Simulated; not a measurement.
# GaAs (110): surface energy and levels, part 2 of 3

Aim: for GaAs, cut the (110) surface, relax it and get its surface energy and levels.

DFT LDA, scalar-relativistic, plane waves, PAW. Earlier steps stand in the parts before.

## Step 4: The slab as cut, atoms at the bulk's places

A dipole layer in the vacuum cancels the field that periodic copies would set up if the slab's two faces differ.

File input.yaml:

```yaml
crystal:
  lattice:
    - [3.9617806115, 0.0, 0.0]
    - [0.0, 5.602803872, 0.0]
    - [0.0, 0.0, 26.8853418346]
  atoms:
    - { symbol: Ga, position: [0.5, 0.5, 0.2789624192] }
    - { symbol: As, position: [0.0, 0.75, 0.2789624192] }
    - { symbol: Ga, position: [0.0, 0.0, 0.3526416128] }
    - { symbol: As, position: [0.5, 0.25, 0.3526416128] }
    - { symbol: Ga, position: [0.5, 0.5, 0.4263208064] }
    - { symbol: As, position: [0.0, 0.75, 0.4263208064] }
    - { symbol: Ga, position: [0.0, 0.0, 0.5] }
    - { symbol: As, position: [0.5, 0.25, 0.5] }
    - { symbol: Ga, position: [0.5, 0.5, 0.5736791936] }
    - { symbol: As, position: [0.0, 0.75, 0.5736791936] }
    - { symbol: Ga, position: [0.0, 0.0, 0.6473583872] }
    - { symbol: As, position: [0.5, 0.25, 0.6473583872] }
    - { symbol: Ga, position: [0.5, 0.5, 0.7210375808] }
    - { symbol: As, position: [0.0, 0.75, 0.7210375808] }
basis:
  ecutwfc: 420
kpoints:
  mp_grid: { grid: [9, 6, 1] }
hamiltonian:
  xc: lda
scf:
  occupations: { method: gaussian, width: 0.05 }
output:
  forces: true
  stress: true
  eigenvalues: true
  write_density: true
  write_potential: true
  elf: true
  volumetric_format: npy
efield:
  axis: 3
  dipole_correction: true
```

Launch:

```
dft run input.yaml --threads 1 --pin off --max-ram 2560MiB --backend cpu --events-out ev --progress --plain --runs-dir out
```

What it wrote:

```text
Warning: RAYON_NUM_THREADS=1 ignored (pool sized by the plan → 1); use --threads N
Engine: dft, x86_64-unknown-linux-gnu
Pseudopotentials: kind: paw
Pseudopotential: Ga, paw, valence charge 13, recommended cutoff 420 eV (normal), Ga.paw
Pseudopotential: As, paw, valence charge 15, recommended cutoff 420 eV (normal), As.paw
Functional definition: SPW92
  exchange = slater_x
  correlation = pw_c
Crystal: 14 atoms, lattice volume = 596.776 Å³
Basis set: ecut = 420 eV, 11715 PW (Γ)
Bands: 118, of which v1, the nominal top of the filled ones, is band 98 counted from 1 (97 counted from 0)
Symmetry: 2 space group operations
k-points: 20 of 54 (time reversal used)
Non-local potential: Ga, projectors of the file, l = 0: 2, l = 1: 2, l = 2: 3, l = 3: 1
Non-local potential: As, projectors of the file, l = 0: 2, l = 1: 2, l = 2: 3, l = 3: 1
PAW form: soft (Blöchl's): semilocal exchange-correlation on the pseudo side does not see the compensation charge
PAW frozen core: Ga, regenerated for the run's functional, and the local potential with it (the file was generated under x = pbe(κ = 0.804, μ = 0.2195149727645171), c = pbe(β = 0.06672455060314922))
PAW frozen core: As, regenerated for the run's functional, and the local potential with it (the file was generated under x = pbe(κ = 0.804, μ = 0.2195149727645171), c = pbe(β = 0.06672455060314922))
PAW one-centre angular grid: Ga, 590 points (default); XC on 64 Gauss nodes
PAW one-centre angular grid: As, 590 points (default); XC on 64 Gauss nodes
Initial density: superposition of atomic densities (neutral atoms: chi_scale 0, normalization atom), corrected by the library's trained network
Initial wavefunctions: pseudopotential atomic-orbital guess
Functional: x = slater, c = lda
SCF iter   1: F=—  HF=-59365.449601 eV  |F-HF|=—  |Δ(HF+E_count)|=         —  Δρ=3.78e-3  dr2=7.36e-2  ethr=1.77e-3  p=0.000 e·Å  D=8.64e-14 V/Å  ΔV_dip=-0.00 eV  dr2_dipole=3.75e-9  V_vac-E_F(+/−)=4.97/4.97 eV  ⟨swp⟩=6.0  Hψ=8380  notcnv=0  defer=109
efield: sawtooth ramp at fractional position 0.9500 (placed from the atoms, in the widest stretch of the axis that holds none; the zero of the levels goes with the place), width 0.1000; the density the first Hamiltonian is built on has a dipole p = 0.000 e·Å; the dipole correction subtracts the counter field D = 8.64e-14 V/Å, which shifts the + side's vacuum level by -0.00 eV against the − side's; the planar-averaged density in the ramp window peaks in size at 3.1e-6 e/Å³
preconditioner: auto → Resta (q_TF=auto, 2.266 Å⁻¹)  ε∞=2.4  [insulator: Δε(μ)=0.161 eV  Ē_g=14.279 eV  σ=0.050 eV  W_gap=0.98  n_scr=120 (ndim 8)  ℏωp=17.1 eV  f_vac=0.460  D(μ)=0.15/eV (n_scr^D=0)  ε∞_Penn≈2.4  vacuum switching on, ρ_ref=1.5e-2 e/Å³]
SCF iter   2: F=—  HF=-59365.422303 eV  |F-HF|=—  |Δ(HF+E_count)|=   2.73e-2  Δρ=2.01e-3  dr2=1.27e-2  ethr=3.75e-5  p=-0.000 e·Å  D=-1.07e-5 V/Å  ΔV_dip=0.00 eV  dr2_dipole=8.38e-8  V_vac-E_F(+/−)=4.94/4.94 eV  ⟨swp⟩=2.5  Hψ=4365  notcnv=0  defer=264
preconditioner: auto → LDOS  [insulator: Δε(μ)=0.131 eV  Ē_g=14.284 eV  σ=0.050 eV  W_gap=0.93  n_scr=120 (ndim 8)  ℏωp=17.1 eV  f_vac=0.459  D(μ)=0.41/eV (n_scr^D=2)  ε∞_Penn≈2.4  β→1.0]
SCF iter   3: F=—  HF=-59365.423145 eV  |F-HF|=—  |Δ(HF+E_count)|=   8.42e-4  Δρ=5.39e-4  dr2=3.11e-3  ethr=6.49e-6  p=-0.000 e·Å  D=-6.08e-6 V/Å  ΔV_dip=0.00 eV  dr2_dipole=1.16e-8  V_vac-E_F(+/−)=4.93/4.93 eV  ⟨swp⟩=2.0  Hψ=3585  notcnv=0  defer=264
SCF iter   4: F=—  HF=-59365.421890 eV  |F-HF|=—  |Δ(HF+E_count)|=   1.25e-3  Δρ=2.19e-4  dr2=3.42e-4  ethr=1.59e-6  p=-0.000 e·Å  D=-4.49e-6 V/Å  ΔV_dip=0.00 eV  dr2_dipole=2.50e-8  V_vac-E_F(+/−)=4.92/4.92 eV  ⟨swp⟩=2.0  Hψ=4029  notcnv=0  defer=264
SCF iter   5: F=—  HF=-59365.421717 eV  |F-HF|=—  |Δ(HF+E_count)|=   1.74e-4  Δρ=4.36e-5  dr2=2.44e-5  ethr=1.74e-7  p=-0.000 e·Å  D=-3.28e-6 V/Å  ΔV_dip=0.00 eV  dr2_dipole=9.81e-9  V_vac-E_F(+/−)=4.93/4.93 eV  ⟨swp⟩=2.0  Hψ=3355  notcnv=0  defer=264
SCF iter   6: F=—  HF=-59365.421733 eV  |F-HF|=—  |Δ(HF+E_count)|=   1.66e-5  Δρ=1.47e-5  dr2=1.58e-6  ethr=1.24e-8  p=-0.000 e·Å  D=-2.39e-6 V/Å  ΔV_dip=0.00 eV  dr2_dipole=4.62e-9  V_vac-E_F(+/−)=4.93/4.93 eV  ⟨swp⟩=2.0  Hψ=3556  notcnv=0  defer=264
SCF iter   7: F=—  HF=-59365.421734 eV  |F-HF|=—  |Δ(HF+E_count)|=   9.43e-7  Δρ=4.72e-6  dr2=2.72e-7  ethr=8.08e-10  p=-0.000 e·Å  D=-1.45e-6 V/Å  ΔV_dip=0.00 eV  dr2_dipole=1.62e-9  V_vac-E_F(+/−)=4.93/4.93 eV  ⟨swp⟩=2.0  Hψ=3325  notcnv=0  defer=264
SCF iter   8: F=-59365.421734 eV  HF=-59365.421734 eV  |F-HF|=4.39e-9  |Δ(HF+E_count)|=   3.40e-8  Δρ=1.58e-6  dr2=2.36e-8  ethr=5.10e-11  p=-0.000 e·Å  D=-1.05e-6 V/Å  ΔV_dip=0.00 eV  dr2_dipole=8.36e-10  V_vac-E_F(+/−)=4.93/4.93 eV  ⟨swp⟩=18.6  Hψ=19561  notcnv=0
SCF 1 converged in 8 iterations: F = -59365.421734 eV  dr2 = 2.36e-8
WARN: The output density's exchange-correlation potential varies sharply where the density is thin. Do not read a vacuum level from v_tot or v_xc, or from such a field of the output density. On a cell that repeats whose density bears no net charge and no dipole along the vacuum's axis use v_es (v_loc + v_h of the components); under efield.dipole_correction with no amplitude use v_es + v_field, which holds any external_charges[].barrier, or the levels of the report's work_function block, which leave it out; under a non-zero efield.amplitude the vacuum is tilted and has no level; on a cell that repeats and bears such a dipole with no correction it is tilted too, and efield.dipole_correction with no amplitude gives each side of its ramp a level where efield: is served; in a cell that repeats whose density bears a net charge (total_charge, or a fill off its count) it is curved and has none; of a slab under crystal.periodic whose density bears no net charge use v_es, which has a level on each side, short of where the two are joined; of another it falls or rises all the way out and has none; of a slab beside external_charges read slab_vacuum_level instead, which it has where they leave it neutral. The grid or the basis barely resolves most such structure, and the values can differ between equally converged runs; as a rule a tighter scf.convergence.dr2_threshold does not remove it. Where the density itself ripples (under the LDA too) a higher basis.ecutwfc lessens it. The files hold the spikes' plane waves up to the density's cutoff. Files: v_tot_of_output_density and the like, and their columns of v_z.tsv (output.write_potential); v_xc_of_output_density and the like, and their columns of v_comp_z.tsv (output.write_potential_components). Measured: with its Gaussian average of σ = 0.25 Å subtracted twice, the exchange-correlation potential is over 0.1 eV at 274 of the grid points where the equally averaged density (valence and model cores) is under 1e-3 e/Å³, and 0.190 eV at the most among them, at an averaged density of 9.5e-6 e/Å³. The input density's (outcome.potential() and, of a run that writes arrays, v_tot and v_xc) is over 0.1 eV, so measured, at 274 points of its own thin density, 0.191 eV at the most. See output.write_potential in the manual, Limitations
SCF converged after 8 iterations
Free energy (F): -59365.421734 eV
Harris-Foulkes:  -59365.421734 eV  (|F-HF|=4.39e-9)
Internal energy: -59365.421127 eV  (E = F + TS)
E sigma→0 (E₀):  -59365.421430 eV
Entropy (-TS):   -0.000608 eV (-0.043 meV/atom)
Fermi energy:    1.867931 eV
Dipole field:    D = 0.000021 V/Å  (p = 0.000071 e·Å, saw-weighted, corrected)
Work function:   Φ+ = 4.9267 eV   Φ− = 4.9273 eV
Levels:          The Fermi level and band energies are counted from a zero that moves with the ramp; work functions are not
--- Per-component energies (eV) ---
  E_band       = -3443.860296
  E_kinetic    = 1540.051979
  E_local      = -194461.154742  (includes V_loc(G=0)·N_el)
  E_nonlocal   = -1673.456233
  E_hartree    = 96709.804823
  E_xc         = -1034.291220
  E_vxc        = -966.829267  (∫ρ·V_xc dr)
  E_paw        = -25661.601217  (= ΣΔE_a)
  E_vpaw       = -1302.089993  (= ΣTr[D̂ρ^β])
  E_aug_tail   = -0.000761  (compensation charges beyond the density's cutoff)
  E_efield     = 0.000000  (sawtooth field / dipole correction)
  E_vefield    = 0.000000  (∫n·V_field dr)
  E_ewald      = 65188.600275
  E_core_change = 26.625970  (= ΣΔE_core)
  E_smearing   = -0.000608  (= −TS)
  E_closure    = 0.000000  (closes the sum)
  Σ components = -59365.421734   (vs F -59365.421734, Δ=0.00e0)
--- Forces (eV/Å), atoms counted from 1 ---
  atom   1  Ga     0.00000000     1.05925418     1.29193585
  atom   2  As    -0.00000000    -0.20966363    -1.31065907
  atom   3  Ga     0.00000000    -0.35909525     0.24870865
  atom   4  As    -0.00000000    -0.63562359    -0.47842505
  atom   5  Ga     0.00000000     0.33343736     0.12640440
  atom   6  As     0.00000000    -0.01749740     0.04876043
  atom   7  Ga    -0.00000000    -0.17268579     0.00000485
  atom   8  As    -0.00000000    -0.16894206    -0.00000632
  atom   9  Ga    -0.00000000     0.33343747    -0.12639468
  atom  10  As    -0.00000000    -0.01749327    -0.04876959
  atom  11  Ga    -0.00000000    -0.35909636    -0.24870180
  atom  12  As     0.00000000    -0.63561139     0.47841634
  atom  13  Ga    -0.00000000     1.05925901    -1.29193365
  atom  14  As     0.00000000    -0.20965919     1.31065956
  max |Σ_I F_I| component: 2.01e-5 eV/Å
--- Stress (GPa, compression-positive) ---
       -0.631348      -0.000000      -0.000000
       -0.000000      -0.671891       0.000008
       -0.000000       0.000008       0.362930
  P = ⅓ Tr σ = -0.3134 GPa (-3.134 kbar)
--- Band table (eV; the first three rows and the last of 20) ---
  k-point 0: bands = ["-33.6233", "-33.6232", "-33.6211", "-33.6200", "-33.6126", "-33.6126", "-33.6101", "-33.6101", "-33.6084", "-33.6078", "-33.6007", "-33.5962", "-33.5962", "-33.5916", "-33.5916", "-33.4741", "-33.4741", "-33.4741", "-33.4737", "-33.4624", "-33.4622", "-33.4583", "-33.4578", "-33.4551", "-33.4550", "-33.0058", "-33.0057", "-33.0022", "-33.0021", "-32.9130", "-32.9130", "-32.8967", "-32.8967", "-32.8736", "-32.8736", "-13.3034", "-13.2971", "-13.2943", "-13.2563", "-13.2561", "-13.2474", "-13.2361", "-13.2208", "-13.1967", "-13.1954", "-13.1951", "-13.1926", "-13.1562", "-13.1512", "-13.1408", "-13.1402", "-13.1399", "-13.1352", "-13.1339", "-13.1152", "-13.1017", "-13.1016", "-13.0818", "-13.0735", "-13.0724", "-13.0531", "-13.0458", "-13.0327", "-13.0312", "-13.0140", "-13.0140", "-12.9726", "-12.9723", "-12.9694", "-12.9691", "-11.0256", "-10.5726", "-9.9405", "-9.1813", "-8.6725", "-8.4149", "-8.3742", "-5.1237", "-4.8719", "-4.3952", "-3.6028", "-2.3120", "-2.0082", "-1.9531", "-1.2602", "-0.9562", "-0.8381", "-0.7430", "-0.4378", "-0.0666", "0.1116", "0.5881", "0.7654", "1.3049", "1.3171", "1.6744", "1.6952", "1.7972", "2.1053", "2.8996", "3.3549", "3.7545", "3.9258", "4.2148", "4.2428", "4.4370", "4.8703", "4.9745", "5.5718", "5.6532", "5.8487", "6.1150", "6.2610", "6.3156", "6.4333", "6.7148", "6.8229", "7.3004"]
  k-point 1: bands = ["-33.6233", "-33.6232", "-33.6211", "-33.6200", "-33.6126", "-33.6126", "-33.6101", "-33.6101", "-33.6084", "-33.6078", "-33.6007", "-33.5962", "-33.5962", "-33.5916", "-33.5916", "-33.4741", "-33.4741", "-33.4741", "-33.4737", "-33.4624", "-33.4622", "-33.4583", "-33.4578", "-33.4551", "-33.4550", "-33.0058", "-33.0057", "-33.0022", "-33.0021", "-32.9130", "-32.9130", "-32.8967", "-32.8967", "-32.8736", "-32.8736", "-13.3008", "-13.2964", "-13.2947", "-13.2569", "-13.2565", "-13.2474", "-13.2362", "-13.2200", "-13.1960", "-13.1954", "-13.1951", "-13.1929", "-13.1567", "-13.1517", "-13.1435", "-13.1411", "-13.1389", "-13.1359", "-13.1341", "-13.1163", "-13.1016", "-13.1016", "-13.0819", "-13.0764", "-13.0754", "-13.0542", "-13.0468", "-13.0322", "-13.0309", "-13.0144", "-13.0144", "-12.9723", "-12.9721", "-12.9691", "-12.9688", "-10.9157", "-10.4738", "-9.8676", "-9.1724", "-8.8772", "-8.5915", "-8.5727", "-4.7609", "-4.7054", "-4.4550", "-3.8835", "-2.7805", "-1.6618", "-1.6126", "-1.3321", "-0.8936", "-0.7241", "-0.6125", "-0.3382", "0.1207", "0.1803", "0.3703", "0.7767", "1.2154", "1.2729", "1.4809", "1.5049", "1.8004", "2.5827", "2.6718", "3.4429", "3.7286", "3.8627", "3.9816", "4.1689", "4.3165", "4.6703", "4.8033", "5.8097", "5.9620", "6.0582", "6.2815", "6.3061", "6.5307", "6.6323", "6.6881", "6.7502", "7.0701"]
  k-point 2: bands = ["-33.6233", "-33.6232", "-33.6211", "-33.6200", "-33.6126", "-33.6126", "-33.6101", "-33.6101", "-33.6084", "-33.6078", "-33.6007", "-33.5962", "-33.5962", "-33.5916", "-33.5916", "-33.4741", "-33.4741", "-33.4741", "-33.4737", "-33.4624", "-33.4622", "-33.4583", "-33.4577", "-33.4551", "-33.4550", "-33.0058", "-33.0057", "-33.0022", "-33.0021", "-32.9130", "-32.9130", "-32.8967", "-32.8967", "-32.8736", "-32.8736", "-13.2981", "-13.2949", "-13.2920", "-13.2577", "-13.2572", "-13.2477", "-13.2369", "-13.2184", "-13.1955", "-13.1955", "-13.1941", "-13.1934", "-13.1613", "-13.1530", "-13.1488", "-13.1428", "-13.1366", "-13.1345", "-13.1337", "-13.1182", "-13.1015", "-13.1014", "-13.0822", "-13.0820", "-13.0814", "-13.0563", "-13.0490", "-13.0313", "-13.0303", "-13.0151", "-13.0151", "-12.9719", "-12.9717", "-12.9685", "-12.9682", "-10.5970", "-10.1909", "-9.6800", "-9.4595", "-9.2908", "-8.8839", "-8.8352", "-4.6306", "-4.6118", "-3.9247", "-3.8492", "-3.3502", "-2.2883", "-1.3298", "-0.8566", "-0.7230", "-0.3906", "-0.1525", "-0.0522", "0.2834", "0.3618", "0.7104", "0.7463", "0.7822", "1.0807", "1.0971", "1.4668", "1.4702", "2.3763", "2.4566", "3.3840", "3.6304", "3.7834", "4.1146", "4.3105", "4.3952", "4.5791", "4.9134", "5.5514", "5.9853", "6.3476", "6.3825", "6.6514", "6.6631", "6.7916", "6.8798", "7.0452", "7.1395"]
  k-point 19: bands = ["-33.6227", "-33.6226", "-33.6204", "-33.6200", "-33.6125", "-33.6125", "-33.6105", "-33.6105", "-33.6089", "-33.6082", "-33.5997", "-33.5967", "-33.5966", "-33.5907", "-33.5907", "-33.4746", "-33.4746", "-33.4731", "-33.4728", "-33.4618", "-33.4616", "-33.4581", "-33.4576", "-33.4555", "-33.4553", "-33.0047", "-33.0046", "-33.0026", "-33.0026", "-32.9129", "-32.9129", "-32.8971", "-32.8971", "-32.8731", "-32.8730", "-13.2987", "-13.2874", "-13.2819", "-13.2816", "-13.2707", "-13.2478", "-13.2478", "-13.2315", "-13.2313", "-13.2163", "-13.2085", "-13.1810", "-13.1554", "-13.1532", "-13.1489", "-13.1402", "-13.1225", "-13.1225", "-13.1152", "-13.1102", "-13.1101", "-13.1038", "-13.0972", "-13.0574", "-13.0571", "-13.0476", "-13.0464", "-13.0418", "-13.0297", "-13.0283", "-13.0203", "-12.9833", "-12.9827", "-12.9565", "-12.9565", "-9.3287", "-9.1835", "-9.0377", "-8.8160", "-8.7305", "-8.1039", "-8.0437", "-4.9011", "-4.8907", "-4.8881", "-4.7562", "-4.7016", "-4.4602", "-4.4310", "-1.8941", "-1.8714", "-1.6347", "-1.4607", "-0.8645", "-0.8132", "-0.6534", "-0.5963", "-0.0085", "0.1822", "0.2285", "0.4758", "1.1358", "1.6299", "1.9255", "2.4357", "3.8318", "4.2388", "4.8127", "5.3018", "5.6355", "5.8540", "6.1048", "6.2560", "6.3608", "6.3642", "6.5472", "6.7345", "6.7876", "6.9026", "6.9117", "7.1087", "7.3246", "7.8277"]
```

It took 2.4 min on 1 thread of Intel Xeon Platinum 8488C (Sapphire Rapids), shared host; peak memory 1.3 GiB.

Read from this run: gap on the mesh 0.13 eV (a mesh can miss band crossings, so it may be none).

Plane-averaged electrostatic potential energy of an electron across the slab, counted from the valence-band top:

z (Å), V (eV) and a bar:
```
     1.79       4.99 ##############################
     2.39       4.99 ##############################
     2.69       4.99 ##############################
     3.29       4.99 ##############################
     3.58       4.99 ##############################
     4.18       4.99 ##############################
     4.78       4.97 ##############################
     5.08       4.94 ##############################
     5.68       4.72 #############################
     5.97       4.38 ############################
     6.57       1.96 ##################
     7.17      -2.29 ##
     7.47      -2.43 ##
     8.07      -1.99 ###
     8.36      -0.11 ##########
     8.96      -2.21 ##
     9.26      -2.65 #
     9.86      -2.67 #
    10.46       0.06 ###########
    10.75      -1.35 ######
    11.35      -2.80 
    11.65      -2.83 
    12.25      -0.81 ########
    12.85      -2.04 ###
    13.14      -2.82 
    13.74      -2.82 
    14.04      -2.04 ###
    14.64      -0.81 ########
    15.24      -2.83 
    15.53      -2.80 
    16.13      -1.35 ######
    16.43       0.06 ###########
    17.03      -2.67 #
    17.62      -2.65 #
    17.92      -2.21 ##
    18.52      -0.11 ##########
    18.82      -1.99 ###
    19.42      -2.43 ##
    19.72      -2.29 ##
    20.31       1.96 ##################
    20.91       4.38 ############################
    21.21       4.72 #############################
    21.81       4.94 ##############################
    22.11       4.97 ##############################
    22.70       4.99 ##############################
    23.30       4.99 ##############################
    23.60       4.99 ##############################
    24.20       4.99 ##############################
    24.50       4.99 ##############################
    25.09       4.99 ##############################
```

Density in a lattice plane of the grid's cell (edges 5.60 and 26.89 Å, at 0.000 of the third edge), which holds As and Ga.

Ten even steps from '0' (-0.02 e/Å³) to '9' (46.75 e/Å³):
```
000000
000000
000000
000000
000000
000000
900000
000000
000000
900000
000000
000000
900000
000000
000000
000000
000000
000000
000000
000000
```
Columns run along the first of these edges and rows up along the second, over one cell in 6 and 20 even steps from the bottom left corner. Atoms in the plane (fractional): As at (0.75, 0.28), Ga at (0.00, 0.35), As at (0.75, 0.43), Ga at (0.00, 0.50), As at (0.75, 0.57), Ga at (0.00, 0.65), As at (0.75, 0.72).

ELF in the same plane.

Ten even steps from '0' (0.00) to '9' (0.82):
```
000000
000000
000000
600037
900379
510567
330013
510378
510478
431013
510478
510378
330013
510567
900379
600037
000000
000000
000000
000000
```
Columns run along the first of these edges and rows up along the second, over one cell in 6 and 20 even steps from the bottom left corner. Atoms in the plane (fractional): As at (0.75, 0.28), Ga at (0.00, 0.35), As at (0.75, 0.43), Ga at (0.00, 0.50), As at (0.75, 0.57), Ga at (0.00, 0.65), As at (0.75, 0.72).

Both are smooth fields of the valence electrons: close to the nuclei they are not physical.

Maxima of ELF outside the ion cores: 0.90 beside As, off the lines to its neighbours, 1.4 Å from As; 0.77 on the As–Ga line, 1.1 Å from As.

(Part 2 of 3 ends here.)
